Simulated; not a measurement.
# TiO: convergence and cost, part 2 of 2

The task, for TiO: make a base run at the listed cell, then sweep the plane-wave cutoff.

DFT r2SCAN, scalar-relativistic, plane waves, PAW. Earlier steps stand in the parts before.

### 11 Plane-wave cutoff: 520 eV

input.yaml

```yaml
crystal:
  lattice:
    - [4.989087772, 0.0, 0.0]
    - [-2.494543886, 4.3206767523, 0.0]
    - [0.0, 0.0, 2.87331344]
  atoms:
    - { symbol: Ti, position: [0.6666666667, 0.3333333333, 0.5] }
    - { symbol: Ti, position: [0.3333333333, 0.6666666667, 0.5] }
    - { symbol: Ti, position: [0.0, 0.0, 0.0] }
    - { symbol: O, position: [0.60555924, 0.60555924, 0.0] }
    - { symbol: O, position: [0.39444076, 0.0, 0.0] }
    - { symbol: O, position: [0.0, 0.39444076, 0.0] }
basis:
  ecutwfc: 520
kpoints:
  mp_grid: { grid: [12, 12, 12] }
hamiltonian:
  xc: r2scan
scf:
  occupations: { method: gaussian, width: 0.1 }
output:
  forces: true
  stress: true
  eigenvalues: true
```

Run with:

```console
> dft run input.yaml --threads 1 --pin off --max-ram 2560MiB --backend cpu --events-out ev --progress --plain --runs-dir out
```

What it wrote, shortened:

```text
Warning: RAYON_NUM_THREADS=1 ignored (pool sized by the plan → 1); use --threads N
[...]
Pseudopotentials: kind: paw
Pseudopotential: Ti, paw, valence charge 12, recommended cutoff 500 eV (meta_gga), Ti.paw
Pseudopotential: O, paw, valence charge 6, recommended cutoff 500 eV (meta_gga), O.paw
Functional definition: r2SCAN
[...]
Crystal: 6 atoms, lattice volume = 61.938 Å³
[...]
  atom   3  Ti    -0.00000000    -0.00000000     0.00000000
  atom   4  O      0.01721768     0.02982189     0.00000000
  atom   5  O     -0.03443535     0.00000000     0.00000000
  atom   6  O      0.01721768    -0.02982189     0.00000000
[...]
--- Stress (GPa, compression-positive) ---
       -1.452953      -0.000000       0.000000
       -0.000000      -1.452953       0.000000
        0.000000       0.000000      -1.631359
  P = ⅓ Tr σ = -1.5124 GPa (-15.124 kbar)
--- Band table (eV; the first three rows and the last of 133) ---
[...]
```

Wall time 1.8 min (1 thread of Intel Xeon at 2.50GHz (Skylake/Cascade Lake), shared host); peak memory 0.66 GiB.

Read-out: -1537.9894 eV/atom at zero smearing, pressure -1.51 GPa, largest force 0.034 eV/Å and no gap on the mesh.

### 12 Plane-wave cutoff set to 600 eV

input.yaml: that of step 11 with these lines changed.

```diff
@@ -13,3 +13,3 @@
 basis:
-  ecutwfc: 520
+  ecutwfc: 600
 kpoints:
@@ -24 +24,5 @@
   eigenvalues: true
+  write_density: true
+  write_potential: true
+  elf: true
+  volumetric_format: npy
```

Run with:

```console
> dft run input.yaml --threads 1 --pin off --max-ram 2560MiB --backend cpu --events-out ev --progress --plain --runs-dir out
```

What it wrote:

```text
Warning: RAYON_NUM_THREADS=1 ignored (pool sized by the plan → 1); use --threads N
Engine: dft, x86_64-unknown-linux-gnu
[... 4 set-up lines as earlier in the session ...]
  parameter k0 = 0.174
  parameter k1 = 0.065
  parameter a1 = 4.9479
  exchange = r2scan_x(k0 = k0, k1 = k1, a1 = a1)
  correlation = r2scan_c
Crystal: 6 atoms, lattice volume = 61.938 Å³
Basis set: ecut = 600 eV, 2051 PW (Γ), exchange–correlation on 160×160×96 points (64 copies of the dense FFT grid, shifted against one another)
Bands: 33, of which v1, the nominal top of the filled ones, is band 27 counted from 1 (26 counted from 0)
Symmetry: 12 space group operations
Space group: P-62m (ITA 189), of the structure as read, at distance tolerance 4.0e-5 Å
k-points: 133 of 1728 (time reversal used)
Non-local potential: Ti, projectors of the file, l = 0: 3, l = 1: 2, l = 2: 3, l = 3: 1
Non-local potential: O, projectors of the file, l = 0: 2, l = 1: 2, l = 2: 1
PAW form: soft (Blöchl's): semilocal exchange-correlation on the pseudo side does not see the compensation charge
PAW frozen core: Ti, regenerated for the run's functional (the file was generated under x = pbe(κ = 0.804, μ = 0.2195149727645171), c = pbe(β = 0.06672455060314922))
PAW frozen core: O, regenerated for the run's functional (the file was generated under x = pbe(κ = 0.804, μ = 0.2195149727645171), c = pbe(β = 0.06672455060314922))
PAW one-centre angular grid: Ti, 590 points (default); XC on 160 Gauss nodes
PAW one-centre angular grid: O, 302 points (default); XC on 160 Gauss nodes
Initial density: superposition of atomic densities (neutral atoms: chi_scale 0, normalization atom), corrected by the library's trained network
Initial wavefunctions: pseudopotential atomic-orbital guess
Functional: x = r2scan, c = r2scan; τ floored in thin density (d = 2e-4 eV/Å³)
SCF iter   1: F=—  HF=-9227.709331 eV  |F-HF|=—  |Δ(HF+E_count)|=         —  Δρ=2.53e-2  dr2=3.96e-1  dr2_τ=3.25e-1  ethr=1.77e-3  ⟨swp⟩=4.8  Hψ=17048  notcnv=0
preconditioner: auto → Kerker (q_TF=auto, 2.667 Å⁻¹)  [metal: Δε(μ)=0.021 eV  Ē_g=10.856 eV  σ=0.100 eV  W_gap=0.12  n_scr=26 (ndim 8)  ℏωp=25.8 eV  f_vac=0.000  D(μ)=0.63/eV (n_scr^D=0)]
SCF iter   2: F=—  HF=-9227.943492 eV  |F-HF|=—  |Δ(HF+E_count)|=   2.34e-1  Δρ=8.94e-3  dr2=3.42e-2  dr2_τ=7.94e-3  ethr=7.33e-4  ⟨swp⟩=3.0  Hψ=9474  notcnv=0  defer=172
SCF iter   3: F=—  HF=-9227.946857 eV  |F-HF|=—  |Δ(HF+E_count)|=   3.36e-3  Δρ=4.72e-3  dr2=6.96e-3  dr2_τ=8.46e-4  ethr=6.33e-5  ⟨swp⟩=2.0  Hψ=5861  notcnv=0  defer=172
SCF iter   4: F=—  HF=-9227.950149 eV  |F-HF|=—  |Δ(HF+E_count)|=   3.29e-3  Δρ=3.16e-3  dr2=1.12e-2  dr2_τ=4.85e-4  ethr=1.29e-5  ⟨swp⟩=2.0  Hψ=7174  notcnv=0  defer=172
SCF iter   5: F=—  HF=-9227.949648 eV  |F-HF|=—  |Δ(HF+E_count)|=   5.01e-4  Δρ=5.65e-4  dr2=1.99e-4  dr2_τ=8.64e-6  ethr=1.29e-5  ⟨swp⟩=2.0  Hψ=4804  notcnv=0  defer=172
SCF iter   6: F=—  HF=-9227.949714 eV  |F-HF|=—  |Δ(HF+E_count)|=   6.58e-5  Δρ=3.04e-4  dr2=5.46e-5  dr2_τ=3.31e-6  ethr=3.68e-7  ⟨swp⟩=2.0  Hψ=6218  notcnv=0  defer=172
SCF iter   7: F=—  HF=-9227.949716 eV  |F-HF|=—  |Δ(HF+E_count)|=   1.62e-6  Δρ=8.03e-5  dr2=3.82e-6  dr2_τ=3.58e-7  ethr=1.01e-7  ⟨swp⟩=2.0  Hψ=6149  notcnv=0  defer=172
SCF iter   8: F=—  HF=-9227.949717 eV  |F-HF|=—  |Δ(HF+E_count)|=   1.26e-6  Δρ=2.01e-5  dr2=2.75e-7  dr2_τ=1.12e-8  ethr=7.07e-9  ⟨swp⟩=2.1  Hψ=5808  notcnv=0  defer=172
SCF iter   9: F=-9227.949717 eV  HF=-9227.949717 eV  |F-HF|=4.53e-9  |Δ(HF+E_count)|=   7.72e-8  Δρ=5.89e-6  dr2=2.58e-8  dr2_τ=6.55e-10  ethr=1.85e-10  ⟨swp⟩=13.5  Hψ=28392  notcnv=0
SCF 1 converged in 9 iterations: F = -9227.949717 eV  dr2 = 2.58e-8
SCF converged after 9 iterations
Free energy (F): -9227.949717 eV
Harris-Foulkes:  -9227.949717 eV  (|F-HF|=4.53e-9)
Internal energy: -9227.946560 eV  (E = F + TS)
E sigma→0 (E₀):  -9227.948139 eV
Entropy (-TS):   -0.003157 eV (-0.526 meV/atom)
Fermi energy:    16.073048 eV
--- Per-component energies (eV) ---
  E_band       = -418.387385
  E_kinetic    = 1357.817661
  E_local      = -3003.998209  (includes V_loc(G=0)·N_el)
  E_nonlocal   = 162.495540
  E_hartree    = 1195.344918
  E_xc         = -503.933728
  E_vxc        = -721.605777  (∫ρ·V_xc dr)
  E_paw        = -3650.460398  (= ΣΔE_a)
  E_vpaw       = -651.082893  (= ΣTr[D̂ρ^β])
  E_aug_tail   = 0.001919  (compensation charges beyond the density's cutoff)
  E_vtau       = 47.297886  (kinetic-family band-sum trace: ∫τ·v_τ [+ j·A + Jᵃ·Aᵃ] dr)
  E_ewald      = -4784.358070
  E_core_change = -0.856194  (= ΣΔE_core)
  E_smearing   = -0.003157  (= −TS)
  E_closure    = 0.000000  (closes the sum)
  Σ components = -9227.949717   (vs F -9227.949717, Δ=0.00e0)
--- Forces (eV/Å), atoms counted from 1 ---
  atom   1  Ti     0.00000000     0.00000000     0.00000000
  atom   2  Ti     0.00000000    -0.00000000     0.00000000
  atom   3  Ti    -0.00000000    -0.00000000     0.00000000
  atom   4  O      0.01708212     0.02958710     0.00000000
  atom   5  O     -0.03416425     0.00000000     0.00000000
  atom   6  O      0.01708212    -0.02958710     0.00000000
  max |Σ_I F_I| component: 4.51e-17 eV/Å
--- Stress (GPa, compression-positive) ---
       -1.463297      -0.000000       0.000000
       -0.000000      -1.463297       0.000000
        0.000000       0.000000      -1.646555
  P = ⅓ Tr σ = -1.5244 GPa (-15.244 kbar)
--- Band table (eV; the first three rows and the last of 133) ---
  k-point 0: bands = ["-44.6749", "-44.5953", "-44.1471", "-20.0969", "-20.0969", "-19.7985", "-19.7985", "-19.7552", "-19.6644", "-19.4873", "-19.4873", "-18.9368", "-7.3503", "-5.8264", "-5.8264", "6.4229", "8.0524", "8.0524", "9.0371", "9.0371", "9.1749", "9.8629", "9.8629", "10.1692", "12.4125", "15.1854", "15.2390", "15.2390", "16.5797", "16.5797", "16.9457", "16.9457", "17.2392"]
  k-point 1: bands = ["-44.6710", "-44.5919", "-44.1440", "-20.0869", "-20.0869", "-19.7978", "-19.7911", "-19.7911", "-19.6961", "-19.4881", "-19.4881", "-18.9652", "-7.2792", "-5.8413", "-5.8413", "6.5415", "8.0049", "8.0049", "8.9805", "8.9805", "9.2131", "9.7858", "9.8345", "9.8345", "12.8050", "15.1367", "15.1367", "15.3481", "16.7120", "16.7120", "17.0177", "17.0177", "17.2904"]
  k-point 2: bands = ["-44.6604", "-44.5826", "-44.1356", "-20.0596", "-20.0596", "-19.9127", "-19.7820", "-19.7701", "-19.7701", "-19.4910", "-19.4910", "-19.0420", "-7.0838", "-5.8825", "-5.8825", "6.8703", "7.8701", "7.8701", "8.8277", "8.8277", "8.9081", "9.4264", "9.7792", "9.7792", "13.6377", "14.9266", "14.9266", "15.8179", "16.9287", "16.9287", "17.1235", "17.1235", "17.4348"]
  k-point 132: bands = ["-44.5805", "-44.5805", "-44.1006", "-20.2665", "-20.2665", "-19.9960", "-19.8037", "-19.8037", "-19.6227", "-19.5056", "-19.5056", "-19.3332", "-6.2434", "-6.0312", "-6.0312", "7.3398", "7.3398", "7.6865", "7.6865", "7.9841", "8.1623", "8.8227", "10.0235", "10.0235", "14.5149", "14.5690", "14.5690", "17.3346", "17.3346", "17.5888", "17.6552", "17.6552", "17.9236"]
```

It took 2.5 min on 1 thread of Intel Xeon at 2.50GHz (Skylake/Cascade Lake), shared host; peak memory 0.7 GiB.

Density in a lattice plane of the grid's cell (edges 4.99 and 4.99 Å, at 0.000 of the third edge), which holds Ti and O.

Values in e/Å³, 12 rows by 12 columns:
```
 7.01  1.89  0.53  1.85  4.67  3.38  0.77  0.17  0.11  0.23  1.86  6.83
 0.90  0.23  0.34  0.85  1.13  0.60  0.22  0.19  0.35  0.51  1.01  1.86
 0.11  0.11  0.18  0.28  0.29  0.21  0.31  0.95  1.85  1.29  0.51  0.23
 0.11  0.17  0.21  0.20  0.19  0.30  1.27  4.66  5.54  1.85  0.35  0.11
 0.43  0.75  0.57  0.28  0.21  0.61  3.34  6.98  4.66  0.95  0.19  0.17
 2.86  3.30  1.11  0.28  0.21  0.72  2.62  3.34  1.27  0.31  0.22  0.77
 7.16  4.68  0.88  0.19  0.16  0.39  0.72  0.61  0.30  0.21  0.60  3.38
 5.74  1.92  0.36  0.11  0.10  0.16  0.21  0.21  0.19  0.29  1.13  4.67
 1.41  0.54  0.23  0.11  0.11  0.19  0.28  0.28  0.20  0.28  0.85  1.85
 1.08  1.87  0.85  0.23  0.36  0.88  1.11  0.57  0.21  0.18  0.34  0.53
 6.91  6.92  1.87  0.54  1.92  4.68  3.30  0.75  0.17  0.11  0.23  1.89
10.14  6.91  1.08  1.41  5.74  7.16  2.86  0.43  0.11  0.11  0.90  7.01
```
Columns run along the first of these edges and rows up along the second, over one cell in 12 and 12 even steps from the bottom left corner. Atoms in the plane (fractional): Ti at (0.00, 0.00), O at (0.61, 0.61), O at (0.39, 0.00), O at (1.00, 0.39).

ELF in the same plane.

Ten even steps from ' ' (0.00) to '@' (0.82):
```
::++##==::**@@@@##++##@@@@##--..      ::**%%++::
####==..--%%@@@@@@@@@@@@##--..        ::++####**
**--....++%%@@@@@@@@%%**::....::----::::--++####
..    ..==**##%%##**==....::==##%%##++--::::::::
      ....::------::....--**%%@@@@@@@@**--..    
          ..........::==##@@@@@@@@@@@@%%==..    
..::::::::::........==##@@@@**++##@@@@%%==..    
==**####**==::....--**@@@@##----##@@@@**::    ::
%%@@@@@@%%**--....==%%@@@@##**##@@@@##--....==##
@@@@@@@@@@##--....==%%@@@@@@@@@@@@##--....++%%@@
****%%@@@@**::  ..==##@@@@@@@@%%**--....++%%@@%%
::==%%@@%%++..  ..--++**####++--::....==%%@@@@++
++%%@@@@**::      ..::::::::........::**@@@@%%++
@@@@%%++::              ............--##@@@@@@%%
%%**--..          ....::------::....--**%%@@@@@@
::..::::::..    ::==**##%%##**--....::++##%%##++
==**####++::..--**%%@@@@@@@@##==..  ..::----::::
****##%%**::::**@@@@@@@@@@@@%%==..    ......==**
::::++##++::++@@@@##++##@@@@##==..      ..++##++
  ..**##----%%@@##----##@@@@**::      ..==%%**..
```
Columns run along the first of these edges and rows up along the second, over one cell in 24 and 20 even steps from the bottom left corner. Atoms in the plane (fractional): Ti at (0.00, 0.00), O at (0.61, 0.61), O at (0.39, 0.00), O at (1.00, 0.39).

Both are smooth fields of the valence electrons: close to the nuclei they are not physical.

Outside the cores ELF peaks at 0.84 in the shell around O, 0.6 Å from O; 0.81 between the atoms, 1.8 Å from Ti.

Result: -1537.9914 eV/atom at zero smearing, pressure -1.52 GPa, largest force 0.034 eV/Å and no gap on the mesh.

### 13 Plane-wave cutoff: 700 eV

input.yaml: that of step 12 with these lines changed.

```diff
@@ -13,3 +13,3 @@
 basis:
-  ecutwfc: 600
+  ecutwfc: 700
 kpoints:
@@ -24,5 +24 @@
   eigenvalues: true
-  write_density: true
-  write_potential: true
-  elf: true
-  volumetric_format: npy
```

Run with:

```console
> dft run input.yaml --threads 1 --pin off --max-ram 2560MiB --backend cpu --events-out ev --progress --plain --runs-dir out
```

What it wrote, shortened:

```text
[...]
SCF converged after 9 iterations
Free energy (F): -9227.955346 eV
[...]
E sigma→0 (E₀):  -9227.953768 eV
Entropy (-TS):   -0.003157 eV (-0.526 meV/atom)
Fermi energy:    16.072937 eV
[...]
--- Forces (eV/Å), atoms counted from 1 ---
  atom   1  Ti    -0.00000000     0.00000000     0.00000000
  atom   2  Ti     0.00000000    -0.00000000     0.00000000
  atom   3  Ti    -0.00000000    -0.00000000     0.00000000
  atom   4  O      0.01684660     0.02917916     0.00000000
  atom   5  O     -0.03369319     0.00000000     0.00000000
  atom   6  O      0.01684660    -0.02917916     0.00000000
[...]
--- Stress (GPa, compression-positive) ---
       -1.477101      -0.000000       0.000000
       -0.000000      -1.477101       0.000000
        0.000000       0.000000      -1.664632
  P = ⅓ Tr σ = -1.5396 GPa (-15.396 kbar)
--- Band table (eV; the first three rows and the last of 133) ---
[...]
```

Run time: 2.7 min. Hardware: 1 thread of Intel Xeon at 2.50GHz (Skylake/Cascade Lake), shared host; peak memory 0.8 GiB.

Read-out: -1537.9923 eV/atom at zero smearing, pressure -1.54 GPa, largest force 0.034 eV/Å and no gap on the mesh.

### 14 Plane-wave cutoff set to 850 eV

input.yaml: that of step 13 with these lines changed.

```diff
@@ -13,3 +13,3 @@
 basis:
-  ecutwfc: 700
+  ecutwfc: 850
 kpoints:
```

Run with:

```console
> dft run input.yaml --threads 1 --pin off --max-ram 2560MiB --backend cpu --events-out ev --progress --plain --runs-dir out
```

What it wrote, shortened:

```text
[...]
SCF converged after 9 iterations
Free energy (F): -9227.959242 eV
[...]
E sigma→0 (E₀):  -9227.957664 eV
Entropy (-TS):   -0.003156 eV (-0.526 meV/atom)
Fermi energy:    16.072958 eV
[...]
--- Forces (eV/Å), atoms counted from 1 ---
  atom   1  Ti     0.00000000     0.00000000     0.00000000
  atom   2  Ti     0.00000000     0.00000000     0.00000000
  atom   3  Ti    -0.00000000    -0.00000000     0.00000000
  atom   4  O      0.01683115     0.02915241     0.00000000
  atom   5  O     -0.03366231     0.00000000     0.00000000
  atom   6  O      0.01683115    -0.02915241     0.00000000
[...]
--- Stress (GPa, compression-positive) ---
       -1.483407      -0.000000       0.000000
       -0.000000      -1.483407       0.000000
        0.000000       0.000000      -1.673717
  P = ⅓ Tr σ = -1.5468 GPa (-15.468 kbar)
--- Band table (eV; the first three rows and the last of 133) ---
[...]
```

Wall time 3.8 min (1 thread of Intel Xeon at 2.50GHz (Skylake/Cascade Lake), shared host); peak memory 0.98 GiB.

This run gives -1537.9929 eV/atom at zero smearing, pressure -1.55 GPa, largest force 0.034 eV/Å and no gap on the mesh.

### 15 The sweep of the plane-wave cutoff side by side

ΔE: energy per atom at zero smearing, less that of the run at 850 eV. Pressure is positive in compression and holds a correction for the finite cutoff (Pulay stress).

| cutoff (eV) | ΔE (meV/atom) | pressure (GPa) | largest change of a force component (eV/Å) | plane waves at Γ | SCF cycles | CPU time |
| --- | --- | --- | --- | --- | --- | --- |
| 150 | 21134 | 72.24 | 1.945 | 257 | 9 | 28 s |
| 200 | 5397 | -10.68 | 0.817 | 403 | 9 | 32 s |
| 250 | 1376 | -9.65 | 0.377 | 583 | 9 | 43 s |
| 300 | 283 | -0.84 | 0.068 | 735 | 9 | 62 s |
| 350 | 47.2 | -1.35 | 0.002 | 939 | 9 | 66 s |
| 380 | 17.3 | -1.45 | 0.001 | 1023 | 9 | 67 s |
| 460 | 5.08 | -1.51 | 0.000 | 1349 | 9 | 82 s |
| 500 | 4.04 | -1.51 | 0.001 | 1565 | 9 | 2.1 min |
| 520 | 3.50 | -1.51 | 0.001 | 1691 | 9 | 1.8 min |
| 600 | 1.59 | -1.52 | 0.001 | 2051 | 9 | 2.5 min |
| 700 | 0.65 | -1.54 | 0.000 | 2617 | 9 | 2.7 min |
| 850 | 0.00 | -1.55 | 0.000 | 3475 | 9 | 3.8 min |

The times were taken beside other jobs on the same host; read them as orders of magnitude.

### 16 Summary of results

The summary covers parts 1 to 2.

| quantity | value |
| --- | --- |
| base run | pressure -1.5 GPa, largest force 0.03 eV/Å, no gap on the mesh |
| plane-wave cutoff: within 10 and 1 meV/atom of 850 eV from | 460 eV; 700 eV |

In the sweep of the plane-wave cutoff, 700 eV already comes within 1 meV/atom of the reference, and so do all later runs, at about 0.71 of the reference's time. That is measured against the best run here, which may itself be short of the limit. Much of this error cancels in differences between similar cells. Forces stay within 0.01 eV/Å of the reference from 350 eV on. 
